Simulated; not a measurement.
**Molecular dynamics of RbHSeO4**

input.yaml

```yaml
accuracy: low
crystal:
  lattice:
    - [4.568751, 0.0, 0.0]
    - [0.0, 7.47748, 0.0]
    - [0.0, 0.0, 12.852844]
  atoms:
    - { symbol: Rb, position: [0.8201388, 0.4497342, 0.8783033] }
    - { symbol: Rb, position: [0.1798612, 0.9497342, 0.6216967] }
    - { symbol: Rb, position: [0.6798612, 0.5502658, 0.3783033] }
    - { symbol: Rb, position: [0.3201388, 0.0502658, 0.1216967] }
    - { symbol: H, position: [0.277652, 0.8250614, 0.8864481] }
    - { symbol: H, position: [0.722348, 0.3250614, 0.6135519] }
    - { symbol: H, position: [0.222348, 0.1749386, 0.3864481] }
    - { symbol: H, position: [0.777652, 0.6749386, 0.1135519] }
    - { symbol: Se, position: [0.7311551, 0.960063, 0.874341] }
    - { symbol: Se, position: [0.2688449, 0.460063, 0.625659] }
    - { symbol: Se, position: [0.7688449, 0.039937, 0.374341] }
    - { symbol: Se, position: [0.2311551, 0.539937, 0.125659] }
    - { symbol: O, position: [0.5796553, 0.0739972, 0.7806634] }
    - { symbol: O, position: [0.4203447, 0.5739972, 0.7193366] }
    - { symbol: O, position: [0.9203447, 0.9260028, 0.2806634] }
    - { symbol: O, position: [0.0796553, 0.4260028, 0.2193366] }
    - { symbol: O, position: [0.8436878, 0.0826953, 0.9714849] }
    - { symbol: O, position: [0.1563122, 0.5826953, 0.5285151] }
    - { symbol: O, position: [0.6563122, 0.9173047, 0.4714849] }
    - { symbol: O, position: [0.3436878, 0.4173047, 0.0285151] }
    - { symbol: O, position: [0.9881411, 0.8242357, 0.8298124] }
    - { symbol: O, position: [0.0118589, 0.3242357, 0.6701876] }
    - { symbol: O, position: [0.5118589, 0.1757643, 0.3298123] }
    - { symbol: O, position: [0.4881411, 0.6757643, 0.1701876] }
    - { symbol: O, position: [0.4695712, 0.8179573, 0.9281669] }
    - { symbol: O, position: [0.5304288, 0.3179573, 0.5718331] }
    - { symbol: O, position: [0.0304288, 0.1820427, 0.4281669] }
    - { symbol: O, position: [0.9695712, 0.6820427, 0.0718331] }
basis:
  ecutwfc: 420.0
kpoints:
  mp_grid: { grid: [2, 1, 1] }
hamiltonian:
  xc: pbe
scf:
  occupations: { method: fermi_dirac, width: 0.05 }
  lower_state_search: "off"
md:
  timestep: 0.75
  n_steps: 140
  ensemble: nvt_langevin
  temperature: 900.0
  initial_velocities: maxwell_boltzmann
  seed: 623160
  friction: 0.005
```

Command:

```bash
$ dft run input.yaml --threads 1 --pin off --max-ram 3072MiB --backend cpu --events-out ev --progress --plain --runs-dir out
```

It starts from an unrelaxed structure (largest force component 0.33 eV/Å).

Output, in part (step lines):

```
md step     0: t =     0.00 fs  T =   867.9 K  F+E_penalty+E_count = -44079.43506446 eV  E_kin = 3.141018 eV  (9 SCF iters)
md step     1: t =     0.75 fs  T =   893.5 K  F+E_penalty+E_count = -44079.41217297 eV  E_kin = 3.233662 eV  (9 SCF iters)
md step     2: t =     1.50 fs  T =   894.9 K  F+E_penalty+E_count = -44079.34139373 eV  E_kin = 3.238735 eV  (9 SCF iters)
md step     3: t =     2.25 fs  T =   826.7 K  F+E_penalty+E_count = -44079.23482737 eV  E_kin = 2.991903 eV  (9 SCF iters)
md step     4: t =     3.00 fs  T =   759.1 K  F+E_penalty+E_count = -44079.10305331 eV  E_kin = 2.747498 eV  (9 SCF iters)
md step     5: t =     3.75 fs  T =   722.0 K  F+E_penalty+E_count = -44078.95533861 eV  E_kin = 2.613171 eV  (6 SCF iters)
md step     6: t =     4.50 fs  T =   683.5 K  F+E_penalty+E_count = -44078.80165489 eV  E_kin = 2.473704 eV  (6 SCF iters)
md step     7: t =     5.25 fs  T =   645.0 K  F+E_penalty+E_count = -44078.65388665 eV  E_kin = 2.334357 eV  (6 SCF iters)
[... lines left out ...]
md step   140: t =   105.00 fs  T =   752.9 K  F+E_penalty+E_count = -44077.15493828 eV  E_kin = 2.725133 eV  (9 SCF iters)
```

The steps, from the saved trajectory:

```json
{"time (fs)": "0.0", "T (K)": "868", "potential energy less start (eV)": "0.000"}
{"time (fs)": "3.0", "T (K)": "759", "potential energy less start (eV)": "0.332"}
{"time (fs)": "6.0", "T (K)": "624", "potential energy less start (eV)": "0.911"}
{"time (fs)": "9.0", "T (K)": "552", "potential energy less start (eV)": "1.115"}
{"time (fs)": "12.0", "T (K)": "599", "potential energy less start (eV)": "1.145"}
{"time (fs)": "15.0", "T (K)": "610", "potential energy less start (eV)": "1.158"}
{"time (fs)": "18.0", "T (K)": "633", "potential energy less start (eV)": "1.385"}
{"time (fs)": "21.0", "T (K)": "624", "potential energy less start (eV)": "1.437"}
{"time (fs)": "24.0", "T (K)": "600", "potential energy less start (eV)": "1.467"}
{"time (fs)": "27.0", "T (K)": "611", "potential energy less start (eV)": "1.655"}
{"time (fs)": "30.0", "T (K)": "516", "potential energy less start (eV)": "1.873"}
{"time (fs)": "33.0", "T (K)": "563", "potential energy less start (eV)": "1.881"}
{"time (fs)": "36.0", "T (K)": "590", "potential energy less start (eV)": "1.810"}
{"time (fs)": "39.0", "T (K)": "568", "potential energy less start (eV)": "1.776"}
{"time (fs)": "42.0", "T (K)": "523", "potential energy less start (eV)": "1.904"}
{"time (fs)": "45.0", "T (K)": "540", "potential energy less start (eV)": "1.926"}
{"time (fs)": "48.0", "T (K)": "603", "potential energy less start (eV)": "1.747"}
{"time (fs)": "51.0", "T (K)": "623", "potential energy less start (eV)": "1.622"}
{"time (fs)": "54.0", "T (K)": "637", "potential energy less start (eV)": "1.599"}
{"time (fs)": "57.0", "T (K)": "635", "potential energy less start (eV)": "1.841"}
{"time (fs)": "60.0", "T (K)": "580", "potential energy less start (eV)": "2.019"}
{"time (fs)": "63.0", "T (K)": "539", "potential energy less start (eV)": "2.297"}
{"time (fs)": "66.0", "T (K)": "589", "potential energy less start (eV)": "2.176"}
{"time (fs)": "69.0", "T (K)": "578", "potential energy less start (eV)": "2.257"}
{"time (fs)": "72.0", "T (K)": "635", "potential energy less start (eV)": "2.163"}
{"time (fs)": "75.0", "T (K)": "659", "potential energy less start (eV)": "2.219"}
{"time (fs)": "78.0", "T (K)": "633", "potential energy less start (eV)": "2.381"}
{"time (fs)": "81.0", "T (K)": "610", "potential energy less start (eV)": "2.609"}
{"time (fs)": "84.0", "T (K)": "469", "potential energy less start (eV)": "2.912"}
{"time (fs)": "87.0", "T (K)": "598", "potential energy less start (eV)": "2.563"}
{"time (fs)": "90.0", "T (K)": "639", "potential energy less start (eV)": "2.332"}
{"time (fs)": "93.0", "T (K)": "678", "potential energy less start (eV)": "2.374"}
{"time (fs)": "96.0", "T (K)": "666", "potential energy less start (eV)": "2.473"}
{"time (fs)": "99.0", "T (K)": "620", "potential energy less start (eV)": "2.756"}
{"time (fs)": "102.0", "T (K)": "709", "potential energy less start (eV)": "2.434"}
{"time (fs)": "105.0", "T (K)": "753", "potential energy less start (eV)": "2.280"}
```

The run went to its last step. The mean temperature of the second half is 31 % below the set value. A run of 0.1 ps of so small a system gives no equilibrium averages. Limits of this set-up: coarse k mesh, low accuracy level.

Mean squared displacements from the first frame to the last, about the centre of mass: Rb 0.15 Å², H 0.20 Å², Se 0.08 Å², O 0.14 Å².

Last frame:

```xyz
28
Lattice="4.5688 0.0000 0.0000 0.0000 7.4775 0.0000 0.0000 0.0000 12.8528" Properties=species:S:1:pos:R:3
Rb 3.744 3.802 10.990
Rb 1.294 7.293 8.167
Rb 3.045 4.142 4.972
Rb 1.891 0.401 1.591
H 1.226 6.448 11.256
H 3.206 2.300 8.267
H 0.870 1.087 4.825
H 3.791 5.548 1.824
Se 3.405 7.496 11.166
Se 1.228 3.423 7.922
Se 3.416 -0.089 4.816
Se 1.039 4.149 1.600
O 2.640 0.976 10.162
O 1.962 4.693 8.885
O 4.152 6.625 3.537
O 0.200 3.194 2.596
O 4.050 0.740 12.509
O 0.581 3.877 6.442
O 2.701 6.561 6.042
O 1.627 3.316 0.297
O 4.476 6.381 10.394
O 0.194 2.497 8.813
O 2.462 1.124 4.214
O 2.094 5.189 2.323
O 2.233 6.278 11.771
O 2.516 2.270 7.478
O 0.123 0.846 5.516
O 4.459 5.488 1.065
```

Run time: 13 min on 1 thread of Arm Neoverse V2, on a shared host, peak memory 0.72 GiB.
